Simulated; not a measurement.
# TaGe2: one candidate structure, part 2 of 4

Where does TaGe2 go from the start given, structure reported for this formula (P6_222, No. 180)?

DFT PBE, scalar-relativistic, plane waves, PAW. Earlier steps stand in the parts before.

### 3 Coarse relaxation

The input, input.yaml:

```yaml
crystal:
  lattice:
    - [4.9379985088, 0.0, 0.0]
    - [-2.4689992544, 4.2764321524, 0.0]
    - [0.0, 0.0, 6.73]
  atoms:
    - { symbol: Ta, position: [0.5, 0.0, 0.5] }
    - { symbol: Ta, position: [0.5, 0.5, 0.8333333333] }
    - { symbol: Ta, position: [0.0, 0.5, 0.1666666667] }
    - { symbol: Ge, position: [0.164, 0.328, 0.5] }
    - { symbol: Ge, position: [0.836, 0.164, 0.8333333333] }
    - { symbol: Ge, position: [0.672, 0.836, 0.1666666667] }
    - { symbol: Ge, position: [0.836, 0.672, 0.5] }
    - { symbol: Ge, position: [0.164, 0.836, 0.8333333333] }
    - { symbol: Ge, position: [0.328, 0.164, 0.1666666667] }
basis:
  ecutwfc: 420
kpoints:
  mp_grid: { grid: [6, 6, 4] }
hamiltonian:
  xc: pbe
scf:
  occupations: { method: gaussian, width: 0.1 }
  lower_state_search: "off"
output:
  forces: true
  stress: true
  eigenvalues: true
relax:
  adjacent_minimum: "off"
  f_tol: 0.04
  max_steps: 70
  cell: { stress_tol: 0.4 }
```

Run with:

```sh
dft run input.yaml --threads 1 --pin off --max-ram 2560MiB --backend cpu --events-out ev --progress --plain --runs-dir out
```

The program printed:

```text
Warning: RAYON_NUM_THREADS=1 ignored (pool sized by the plan → 1); use --threads N
Engine: dft, x86_64-unknown-linux-gnu
Pseudopotentials: kind: paw
Pseudopotential: Ta, paw, valence charge 13, recommended cutoff 420 eV (normal), Ta.paw
Pseudopotential: Ge, paw, valence charge 14, recommended cutoff 420 eV (normal), Ge.paw
Functional definition: PBE
  parameter kappa = 0.804
  parameter beta = 0.06672455060314922
  exchange = pbe_x(kappa = kappa, mu = beta*pi^2/3)
  correlation = pbe_c(beta = beta)
Crystal: 9 atoms, lattice volume = 142.118 Å³
Basis set: ecut = 420 eV, 2777 PW (Γ), exchange–correlation on 72×72×90 points (8 copies of the dense FFT grid, shifted against one another)
Bands: 74, of which v1, the nominal top of the filled ones, is band 62 counted from 1 (61 counted from 0)
Symmetry: 12 space group operations
Space group: P6222 (ITA 180), of the structure as read, at distance tolerance 5.2e-5 Å
k-points: 21 of 144 (time reversal used)
Non-local potential: Ta, projectors of the file, l = 0: 3, l = 1: 2, l = 2: 2, l = 3: 1
Non-local potential: Ge, projectors of the file, l = 0: 2, l = 1: 2, l = 2: 3, l = 3: 1
PAW form: soft (Blöchl's): semilocal exchange-correlation on the pseudo side does not see the compensation charge
PAW one-centre angular grid: Ta, 590 points (default); XC on 64 Gauss nodes
PAW one-centre angular grid: Ge, 590 points (default); XC on 64 Gauss nodes
Initial density: superposition of atomic densities (neutral atoms: chi_scale 0, normalization atom), corrected by the library's trained network
Initial wavefunctions: pseudopotential atomic-orbital guess
Functional: x = pbe(κ = 0.804, μ = 0.2195149727645171), c = pbe(β = 0.06672455060314922)
SCF iter   1: F=—  HF=-55568.553741 eV  |F-HF|=—  |Δ(HF+E_count)|=         —  Δρ=2.86e-3  dr2=7.44e-3  ethr=1.77e-3  ⟨swp⟩=5.6  Hψ=6292  notcnv=0
preconditioner: auto → Resta (q_TF=auto, 2.663 Å⁻¹)  ε∞=3.5  [insulator: Δε(μ)=0.133 eV  Ē_g=19.593 eV  σ=0.100 eV  W_gap=0.59  n_scr=40 (ndim 8)  ℏωp=31.0 eV  f_vac=0.000  D(μ)=3.51/eV (n_scr^D=22)  ε∞_Penn≈3.5]
SCF iter   2: F=—  HF=-55568.555740 eV  |F-HF|=—  |Δ(HF+E_count)|=   2.00e-3  Δρ=1.56e-3  dr2=1.72e-3  ethr=6.05e-6  ⟨swp⟩=2.0  Hψ=2782  notcnv=0
SCF iter   3: F=—  HF=-55568.556947 eV  |F-HF|=—  |Δ(HF+E_count)|=   1.21e-3  Δρ=2.07e-4  dr2=3.35e-5  ethr=1.40e-6  ⟨swp⟩=2.0  Hψ=1833  notcnv=0
SCF iter   4: F=—  HF=-55568.556944 eV  |F-HF|=—  |Δ(HF+E_count)|=   2.55e-6  Δρ=4.47e-5  dr2=2.20e-6  ethr=2.73e-8  ⟨swp⟩=2.0  Hψ=2463  notcnv=0
SCF iter   5: F=—  HF=-55568.556941 eV  |F-HF|=—  |Δ(HF+E_count)|=   3.28e-6  Δρ=1.71e-5  dr2=1.61e-7  ethr=1.79e-9  ⟨swp⟩=2.0  Hψ=2464  notcnv=0
SCF iter   6: F=-55568.556941 eV  HF=-55568.556941 eV  |F-HF|=6.71e-9  |Δ(HF+E_count)|=   1.19e-7  Δρ=3.83e-6  dr2=1.15e-8  ethr=8.13e-11  ⟨swp⟩=8.0  Hψ=5651  notcnv=0
SCF 1 converged in 6 iterations: F = -55568.556941 eV  dr2 = 1.15e-8
relax step   1: F+E_penalty+E_count = -55568.55694080 eV  Δ(F+E_penalty+E_count) = +0.000e0 eV  max|allowed force component| = 1.067e-2 eV/Å  Δτ_max = 0.0000 Å  P = +6.155 GPa  Ω = 142.118 Å³  (6 SCF iters, dr2 threshold 1.00e-7 eV, accepted)
Crystal: 9 atoms, lattice volume = 153.829 Å³
Basis set: ecut = 420 eV, 3029 PW (Γ), exchange–correlation on 72×72×90 points (8 copies of the dense FFT grid, shifted against one another)
Initial density: handed on by an earlier stage of this run
Initial wavefunctions: those handed on with the density
iter 1 solved again at ethr=1.59e-4 eV; its pass at ethr=3.10e-3 eV (dr2=1.96e-1 eV) is discarded
SCF iter   1: F=—  HF=-55568.571124 eV  |F-HF|=—  |Δ(HF+E_count)|=         —  Δρ=6.96e-3  dr2=1.91e-1  ethr=1.59e-4  ⟨swp⟩=1.0  Hψ=6876  notcnv=0
preconditioner: auto → Kerker (q_TF=auto, 2.628 Å⁻¹)  [metal: Δε(μ)=0.140 eV  Ē_g=19.356 eV  σ=0.100 eV  W_gap=0.49  n_scr=40 (ndim 8)  ℏωp=29.8 eV  f_vac=0.000  D(μ)=3.63/eV (n_scr^D=22)]
SCF iter   2: F=—  HF=-55568.544404 eV  |F-HF|=—  |Δ(HF+E_count)|=   2.67e-2  Δρ=3.89e-3  dr2=6.06e-2  ethr=1.55e-4  ⟨swp⟩=1.9  Hψ=1613  notcnv=0
SCF iter   3: F=—  HF=-55568.531869 eV  |F-HF|=—  |Δ(HF+E_count)|=   1.25e-2  Δρ=9.07e-4  dr2=1.51e-3  ethr=4.93e-5  ⟨swp⟩=2.0  Hψ=1831  notcnv=0
SCF iter   4: F=—  HF=-55568.531030 eV  |F-HF|=—  |Δ(HF+E_count)|=   8.39e-4  Δρ=3.27e-4  dr2=1.89e-4  ethr=1.22e-6  ⟨swp⟩=2.0  Hψ=2594  notcnv=0
SCF iter   5: F=—  HF=-55568.531007 eV  |F-HF|=—  |Δ(HF+E_count)|=   2.29e-5  Δρ=7.12e-5  dr2=1.01e-5  ethr=1.54e-7  ⟨swp⟩=3.0  Hψ=2866  notcnv=0
SCF iter   6: F=-55568.531006 eV  HF=-55568.531006 eV  |F-HF|=8.20e-8  |Δ(HF+E_count)|=   1.15e-6  Δρ=1.55e-5  dr2=4.32e-7  ethr=7.32e-10  ⟨swp⟩=6.1  Hψ=5796  notcnv=0
SCF 2 converged in 6 iterations: F = -55568.531006 eV  dr2 = 4.32e-7
relax step   2: F+E_penalty+E_count = -55568.53100578 eV  Δ(F+E_penalty+E_count) = +2.594e-2 eV  max|allowed force component| = 1.407e-1 eV/Å  Δτ_max = 0.0057 Å  P = -5.620 GPa  Ω = 153.829 Å³  energy of the carried Pulay correction = -3.704e-3 eV  (6 SCF iters, dr2 threshold 9.00e-7 eV, rejected (line search))
Crystal: 9 atoms, lattice volume = 147.971 Å³
Basis set: ecut = 420 eV, 2885 PW (Γ), exchange–correlation on 72×72×90 points (8 copies of the dense FFT grid, shifted against one another)
iter 1 solved again at ethr=3.22e-5 eV; its pass at ethr=3.10e-3 eV (dr2=3.97e-2 eV) is discarded
SCF iter   1: F=—  HF=-55568.663577 eV  |F-HF|=—  |Δ(HF+E_count)|=         —  Δρ=3.42e-3  dr2=3.97e-2  ethr=3.22e-5  ⟨swp⟩=1.0  Hψ=7754  notcnv=0
preconditioner: auto → Resta (q_TF=auto, 2.646 Å⁻¹)  ε∞=3.5  [insulator: Δε(μ)=0.123 eV  Ē_g=19.312 eV  σ=0.100 eV  W_gap=0.55  n_scr=40 (ndim 8)  ℏωp=30.4 eV  f_vac=0.000  D(μ)=3.62/eV (n_scr^D=22)  ε∞_Penn≈3.5]
SCF iter   2: F=—  HF=-55568.656261 eV  |F-HF|=—  |Δ(HF+E_count)|=   7.32e-3  Δρ=1.46e-3  dr2=6.38e-3  ethr=3.22e-5  ⟨swp⟩=2.0  Hψ=1735  notcnv=0
SCF iter   3: F=—  HF=-55568.654870 eV  |F-HF|=—  |Δ(HF+E_count)|=   1.39e-3  Δρ=2.67e-4  dr2=1.01e-4  ethr=5.19e-6  ⟨swp⟩=2.0  Hψ=1830  notcnv=0
SCF iter   4: F=—  HF=-55568.654829 eV  |F-HF|=—  |Δ(HF+E_count)|=   4.02e-5  Δρ=1.03e-4  dr2=1.14e-5  ethr=8.20e-8  ⟨swp⟩=2.0  Hψ=2594  notcnv=0
SCF iter   5: F=—  HF=-55568.654836 eV  |F-HF|=—  |Δ(HF+E_count)|=   6.42e-6  Δρ=1.86e-5  dr2=4.63e-7  ethr=9.24e-9  ⟨swp⟩=2.0  Hψ=2588  notcnv=0
SCF iter   6: F=—  HF=-55568.654841 eV  |F-HF|=—  |Δ(HF+E_count)|=   5.22e-6  Δρ=2.14e-6  dr2=7.51e-9  ethr=3.77e-10  ⟨swp⟩=2.0  Hψ=1867  notcnv=0
SCF iter   7: F=-55568.654841 eV  HF=-55568.654841 eV  |F-HF|=2.33e-10  |Δ(HF+E_count)|=   1.35e-9  Δρ=3.86e-7  dr2=2.12e-10  ethr=4.68e-12  ⟨swp⟩=4.6  Hψ=4665  notcnv=0
SCF 3 converged in 7 iterations: F = -55568.654841 eV  dr2 = 2.12e-10
relax step   3: F+E_penalty+E_count = -55568.65484103 eV  Δ(F+E_penalty+E_count) = -9.790e-2 eV  max|allowed force component| = 5.072e-3 eV/Å  Δτ_max = 0.0045 Å  P = -0.416 GPa  Ω = 147.971 Å³  energy of the carried Pulay correction = -1.878e-3 eV  (7 SCF iters, accepted)
Crystal: 9 atoms, lattice volume = 147.575 Å³
iter 1 solved again at ethr=1.32e-7 eV; its pass at ethr=3.10e-3 eV (dr2=1.63e-4 eV) is discarded
SCF iter   1: F=—  HF=-55568.655582 eV  |F-HF|=—  |Δ(HF+E_count)|=         —  Δρ=2.34e-4  dr2=1.85e-4  ethr=1.32e-7  ⟨swp⟩=2.0  Hψ=6266  notcnv=0
preconditioner: auto → Resta (q_TF=auto, 2.647 Å⁻¹)  ε∞=3.5  [insulator: Δε(μ)=0.115 eV  Ē_g=19.396 eV  σ=0.100 eV  W_gap=0.54  n_scr=40 (ndim 8)  ℏωp=30.4 eV  f_vac=0.000  D(μ)=3.58/eV (n_scr^D=22)  ε∞_Penn≈3.5]
SCF iter   2: F=—  HF=-55568.655554 eV  |F-HF|=—  |Δ(HF+E_count)|=   2.74e-5  Δρ=9.94e-5  dr2=2.90e-5  ethr=1.32e-7  ⟨swp⟩=2.0  Hψ=1761  notcnv=0
SCF iter   3: F=—  HF=-55568.655548 eV  |F-HF|=—  |Δ(HF+E_count)|=   6.19e-6  Δρ=2.02e-5  dr2=5.77e-7  ethr=2.36e-8  ⟨swp⟩=2.0  Hψ=1821  notcnv=0
iter 4 did not close the SCF: its close was put off for the readings that it lacked (scf_convergence_deferred on its scf_iter line)
SCF iter   4: F=-55568.655548 eV  HF=-55568.655548 eV  |F-HF|=1.38e-10  |Δ(HF+E_count)|=   2.88e-7  Δρ=8.14e-6  dr2=7.10e-8  ethr=4.69e-10  ⟨swp⟩=2.0  Hψ=2594  notcnv=0
iter 5 did not close the SCF: its close was put off for the readings that it lacked (scf_convergence_deferred on its scf_iter line)
SCF iter   5: F=-55568.655548 eV  HF=-55568.655548 eV  |F-HF|=1.11e-9  |Δ(HF+E_count)|=   1.06e-8  Δρ=1.43e-6  dr2=3.35e-9  ethr=5.78e-11  ⟨swp⟩=2.0  Hψ=2523  notcnv=0
SCF iter   6: F=-55568.655548 eV  HF=-55568.655548 eV  |F-HF|=1.46e-11  |Δ(HF+E_count)|=  5.82e-11  Δρ=1.76e-7  dr2=6.46e-11  ethr=2.73e-12  ⟨swp⟩=1.0  Hψ=3587  notcnv=0
SCF 4 converged in 6 iterations: F = -55568.655548 eV  dr2 = 6.46e-11
relax step   4: F+E_penalty+E_count = -55568.65554795 eV  Δ(F+E_penalty+E_count) = -7.069e-4 eV  max|allowed force component| = 1.080e-3 eV/Å  Δτ_max = 0.0006 Å  P = -0.027 GPa  Ω = 147.575 Å³  energy of the carried Pulay correction = -1.752e-3 eV  (6 SCF iters, dr2 threshold 5.01e-7 eV, accepted)
Basis set: ecut = 420 eV, 2885 PW (Γ), exchange–correlation on 72×72×96 points (8 copies of the dense FFT grid, shifted against one another)
Initial wavefunctions: pseudopotential atomic-orbital guess (no wavefunctions were taken with the density)
iter 1 solved again at ethr=4.56e-8 eV; its pass at ethr=3.10e-3 eV (dr2=5.61e-5 eV) is discarded
SCF iter   1: F=—  HF=-55568.651549 eV  |F-HF|=—  |Δ(HF+E_count)|=         —  Δρ=1.22e-3  dr2=4.64e-5  ethr=4.56e-8  ⟨swp⟩=3.1  Hψ=9769  notcnv=0
preconditioner: auto → Resta (q_TF=auto, 2.647 Å⁻¹)  ε∞=3.5  [insulator: Δε(μ)=0.114 eV  Ē_g=19.402 eV  σ=0.100 eV  W_gap=0.54  n_scr=40 (ndim 8)  ℏωp=30.4 eV  f_vac=0.000  D(μ)=3.58/eV (n_scr^D=22)  ε∞_Penn≈3.5]
SCF iter   2: F=—  HF=-55568.656003 eV  |F-HF|=—  |Δ(HF+E_count)|=   4.45e-3  Δρ=6.18e-4  dr2=1.20e-5  ethr=3.77e-8  ⟨swp⟩=1.0  Hψ=1554  notcnv=0
SCF iter   3: F=—  HF=-55568.657475 eV  |F-HF|=—  |Δ(HF+E_count)|=   1.47e-3  Δρ=1.35e-5  dr2=1.16e-7  ethr=9.74e-9  ⟨swp⟩=1.0  Hψ=1554  notcnv=0
SCF iter   4: F=—  HF=-55568.657478 eV  |F-HF|=—  |Δ(HF+E_count)|=   3.16e-6  Δρ=1.83e-6  dr2=3.81e-9  ethr=9.44e-11  ⟨swp⟩=2.0  Hψ=2594  notcnv=0
iter 5 did not close the SCF: its close was put off for the readings that it lacked (scf_convergence_deferred on its scf_iter line)
SCF iter   5: F=-55568.657478 eV  HF=-55568.657478 eV  |F-HF|=1.46e-10  |Δ(HF+E_count)|=  3.06e-10  Δρ=6.24e-7  dr2=4.48e-10  ethr=3.10e-12  ⟨swp⟩=2.0  Hψ=2592  notcnv=0
SCF iter   6: F=-55568.657478 eV  HF=-55568.657478 eV  |F-HF|=7.28e-12  |Δ(HF+E_count)|=  6.55e-11  Δρ=1.49e-7  dr2=2.49e-11  ethr=1.00e-12  ⟨swp⟩=2.2  Hψ=3685  notcnv=0
SCF 5 converged in 6 iterations: F = -55568.657478 eV  dr2 = 2.49e-11
relax step   5: F+E_penalty+E_count = -55568.65747825 eV  Δ(F+E_penalty+E_count) = -1.930e-3 eV  max|allowed force component| = 1.052e-3 eV/Å  Δτ_max = 0.0000 Å  P = -0.017 GPa  Ω = 147.575 Å³  stress off target by 2.13e-2 GPa  SCF on the basis re-selected at this cell (its energy is not comparable with the rows above)  (6 SCF iters)
basis re-selected at this cell: Δ(F+E_penalty+E_count) = -1.930e-3 eV, ΔP = +0.010 GPa vs the last step (what re-selecting the basis moved, of the pressure what is left beyond the Pulay correction that the steps carried, after the strain that the cell walked since its last selection, with what the two solves' SCF thresholds leave and, on support functions, any second-order correction that the steps lacked; it is no measure of the basis error at this ecutwfc). The dense FFT grid was sized anew with the basis: this SCF ran on 36×36×48 points, the steps before it on 36×36×45, so part of this shift can come from that change (see relax.cell in the input reference). This SCF's stress stands 2.13e-2 GPa from its target on what of the cell is left free (relax.cell.stress_tol is 4.00e-1 GPa) and its largest allowed force component is 1.05e-3 eV/Å (relax.f_tol is 4.00e-2 eV/Å): within both
SCF converged after 6 iterations
Free energy (F): -55568.657478 eV
Harris-Foulkes:  -55568.657478 eV  (|F-HF|=7.28e-12)
Internal energy: -55568.639588 eV  (E = F + TS)
E sigma→0 (E₀):  -55568.648533 eV
Entropy (-TS):   -0.017890 eV (-1.988 meV/atom)
Fermi energy:    16.112725 eV
--- Per-component energies (eV) ---
  E_band       = -725.094155
  E_kinetic    = 1774.088854
  E_local      = -13644.209747  (includes V_loc(G=0)·N_el)
  E_nonlocal   = 2554.040188
  E_hartree    = 5907.817960
  E_xc         = -1114.738339
  E_vxc        = -1008.209715  (∫ρ·V_xc dr)
  E_paw        = -37309.180604  (= ΣΔE_a)
  E_vpaw       = -2216.441645  (= ΣTr[D̂ρ^β])
  E_aug_tail   = 0.002250  (compensation charges beyond the density's cutoff)
  E_ewald      = -13736.460150
  E_smearing   = -0.017890  (= −TS)
  E_closure    = 0.000000  (closes the sum)
  Σ components = -55568.657478   (vs F -55568.657478, Δ=0.00e0)
--- Forces (eV/Å), atoms counted from 1 ---
  atom   1  Ta    -0.00000000    -0.00000000    -0.00000000
  atom   2  Ta     0.00000000     0.00000000     0.00000000
  atom   3  Ta    -0.00000000     0.00000000    -0.00000000
  atom   4  Ge     0.00000000    -0.00105152    -0.00000000
  atom   5  Ge     0.00091064    -0.00052576     0.00000000
  atom   6  Ge     0.00091064     0.00052576    -0.00000000
  atom   7  Ge     0.00000000     0.00105152    -0.00000000
  atom   8  Ge    -0.00091064     0.00052576     0.00000000
  atom   9  Ge    -0.00091064    -0.00052576    -0.00000000
  max |Σ_I F_I| component: 4.97e-17 eV/Å
--- Stress (GPa, compression-positive) ---
       -0.021259       0.000000      -0.000000
       -0.000000      -0.021259       0.000000
       -0.000000       0.000000      -0.009413
  P = ⅓ Tr σ = -0.0173 GPa (-0.173 kbar)
--- Band table (eV; the first three rows and the last of 21) ---
  k-point 0: bands = ["-52.0985", "-52.0902", "-52.0902", "-18.6958", "-18.6958", "-18.6845", "-18.6422", "-18.6422", "-18.5923", "-18.5794", "-18.5734", "-18.5734", "-8.6959", "-8.6359", "-8.6359", "-8.6191", "-8.6191", "-8.5792", "-8.5759", "-8.5759", "-8.5719", "-8.5649", "-8.5642", "-8.5606", "-8.5606", "-8.5574", "-8.5574", "-8.5446", "-8.5446", "-8.5302", "-8.5169", "-8.5169", "-8.5166", "-8.5166", "-8.5151", "-8.4922", "-8.4909", "-8.4867", "-8.4867", "-8.4847", "-8.4847", "-8.4479", "2.6583", "5.7547", "5.7547", "9.0145", "9.0145", "10.1543", "10.3894", "10.6237", "10.6237", "12.5261", "12.5261", "12.6910", "13.7000", "13.7000", "13.8055", "13.8207", "13.8207", "13.9780", "13.9780", "14.5451", "16.9983", "18.4162", "18.6564", "18.6564", "19.1260", "19.2148", "19.5320", "19.5320", "19.7567", "19.7567", "19.9592", "20.3178"]
  k-point 1: bands = ["-52.0978", "-52.0930", "-52.0882", "-18.7167", "-18.6777", "-18.6645", "-18.6456", "-18.6442", "-18.6027", "-18.5872", "-18.5823", "-18.5580", "-8.6830", "-8.6441", "-8.6403", "-8.6256", "-8.5979", "-8.5977", "-8.5900", "-8.5861", "-8.5805", "-8.5620", "-8.5597", "-8.5582", "-8.5555", "-8.5522", "-8.5488", "-8.5485", "-8.5340", "-8.5285", "-8.5244", "-8.5187", "-8.5143", "-8.5131", "-8.4956", "-8.4942", "-8.4934", "-8.4921", "-8.4901", "-8.4849", "-8.4799", "-8.4558", "2.8843", "4.5448", "6.9398", "8.6735", "9.4774", "10.2596", "10.3555", "10.5536", "10.8888", "11.4902", "12.1069", "12.1609", "13.5554", "13.8148", "13.8832", "14.0277", "14.1872", "14.1874", "14.4207", "15.2583", "17.4163", "18.0781", "18.6854", "18.7512", "18.9548", "19.2780", "19.3198", "19.5467", "19.5679", "19.6260", "19.9331", "20.0163"]
  k-point 2: bands = ["-52.0957", "-52.0957", "-52.0875", "-18.7240", "-18.6609", "-18.6609", "-18.6453", "-18.6300", "-18.6300", "-18.5880", "-18.5880", "-18.5519", "-8.6540", "-8.6497", "-8.6497", "-8.6385", "-8.6032", "-8.5970", "-8.5970", "-8.5921", "-8.5921", "-8.5575", "-8.5575", "-8.5566", "-8.5497", "-8.5494", "-8.5494", "-8.5405", "-8.5295", "-8.5295", "-8.5189", "-8.5124", "-8.5124", "-8.5079", "-8.5079", "-8.5005", "-8.4924", "-8.4924", "-8.4854", "-8.4832", "-8.4714", "-8.4714", "3.5388", "3.5388", "7.5935", "8.5495", "9.9275", "9.9275", "10.1312", "10.7825", "10.7825", "11.4743", "11.4743", "12.1341", "13.6662", "13.6662", "13.8727", "13.9420", "14.2206", "14.2206", "14.3645", "17.1332", "17.1332", "18.1632", "18.1632", "18.8493", "19.0468", "19.3403", "19.3605", "19.3991", "19.3991", "19.6800", "19.9604", "19.9604"]
  k-point 20: bands = ["-52.0957", "-52.0916", "-52.0916", "-18.7133", "-18.7031", "-18.7031", "-18.6264", "-18.6264", "-18.5968", "-18.5750", "-18.5750", "-18.5697", "-8.6744", "-8.6469", "-8.6469", "-8.6381", "-8.6381", "-8.6102", "-8.6095", "-8.5769", "-8.5769", "-8.5730", "-8.5730", "-8.5678", "-8.5569", "-8.5475", "-8.5475", "-8.5464", "-8.5292", "-8.5292", "-8.5118", "-8.5118", "-8.4969", "-8.4945", "-8.4929", "-8.4929", "-8.4887", "-8.4887", "-8.4837", "-8.4804", "-8.4804", "-8.4552", "5.4421", "5.4421", "5.5795", "6.6519", "6.6519", "7.9726", "11.2642", "11.4082", "11.4082", "11.4491", "13.4293", "13.4293", "13.5219", "13.5219", "13.5599", "13.8608", "15.3825", "15.3825", "16.0426", "16.0426", "16.9460", "17.9299", "17.9299", "17.9920", "18.5108", "18.5108", "18.9330", "18.9330", "19.0007", "19.2880", "19.7070", "20.3765"]
--- Relaxed structure (4 steps of the walk, 3 accepted, 1 SCFs on fresh bases) ---
  F+E_penalty+E_count = -55568.65747825 eV   max|allowed force component| = 1.052e-3 eV/Å   (the final SCF, on the basis selected at the relaxed cell)
  cell:  # Å, volume = 147.5746 Å³
    - [5.003710753607175, 0.0, -1.2149292259009693e-34]
    - [-2.5018553768035874, 4.333340625813191, -9.914131121353537e-34]
    - [8.279137464105767e-34, -3.311654985642307e-34, 6.80607318979758]
  atoms:
    - { symbol: Ta, position: [0.5, 8.450986974177395e-21, 0.4999999999999999] }
    - { symbol: Ta, position: [0.5, 0.49999999999999994, 0.8333333333333333] }
    - { symbol: Ta, position: [-2.7755575615628914e-17, 0.49999999999999994, 0.16666666666666666] }
    - { symbol: Ge, position: [0.1644593268254896, 0.3289186536509792, 0.4999999999999999] }
    - { symbol: Ge, position: [0.8355406731745103, 0.1644593268254896, 0.8333333333333333] }
    - { symbol: Ge, position: [0.6710813463490208, 0.8355406731745102, 0.16666666666666666] }
    - { symbol: Ge, position: [0.8355406731745103, 0.6710813463490208, 0.4999999999999999] }
    - { symbol: Ge, position: [0.16445932682548958, 0.8355406731745102, 0.8333333333333333] }
    - { symbol: Ge, position: [0.3289186536509792, 0.1644593268254896, 0.16666666666666666] }
```

Run time: 59 s. Hardware: 1 thread of INTEL XEON PLATINUM 8581C at 2.30GHz (Emerald Rapids), shared host; peak memory 0.54 GiB.

Relaxation path:

| step | E - E(step 1) (eV/cell) | largest force component (eV/Å) | pressure (GPa) | volume (Å³) |
| --- | --- | --- | --- | --- |
| 1 | 0.0000 | 0.0107 | 6.15 | 142.12 |
| 2 | 0.0259 | 0.1407 | -5.62 | 153.83 |
| 3 | -0.0979 | 0.0051 | -0.42 | 147.97 |
| 4 | -0.0986 | 0.0011 | -0.03 | 147.57 |
| 5 | -0.1005 | 0.0011 | -0.02 | 147.57 |

Step 1 is the start. Step 5 repeats the geometry before it on a plane-wave basis chosen anew for that cell, so its energy need not be comparable with the rows above. Step 2 was tried and not accepted.

|  | before | after | change |
| --- | --- | --- | --- |
| a (Å) | 4.938 | 5.004 | +1.3 % |
| b (Å) | 4.938 | 5.004 | +1.3 % |
| c (Å) | 6.730 | 6.806 | +1.1 % |
| volume (Å³/atom) | 15.79 | 16.40 | +3.8 % |
| shortest distance (Å) | 2.646 | 2.679 | +1.3 % |
| space group (0.01 Å) | P6_222 | P6_222 | same |

Forces and stress were held to the start's 12 operations: a distortion of lower symmetry was not tested.

(Continued in part 3 of 4.)
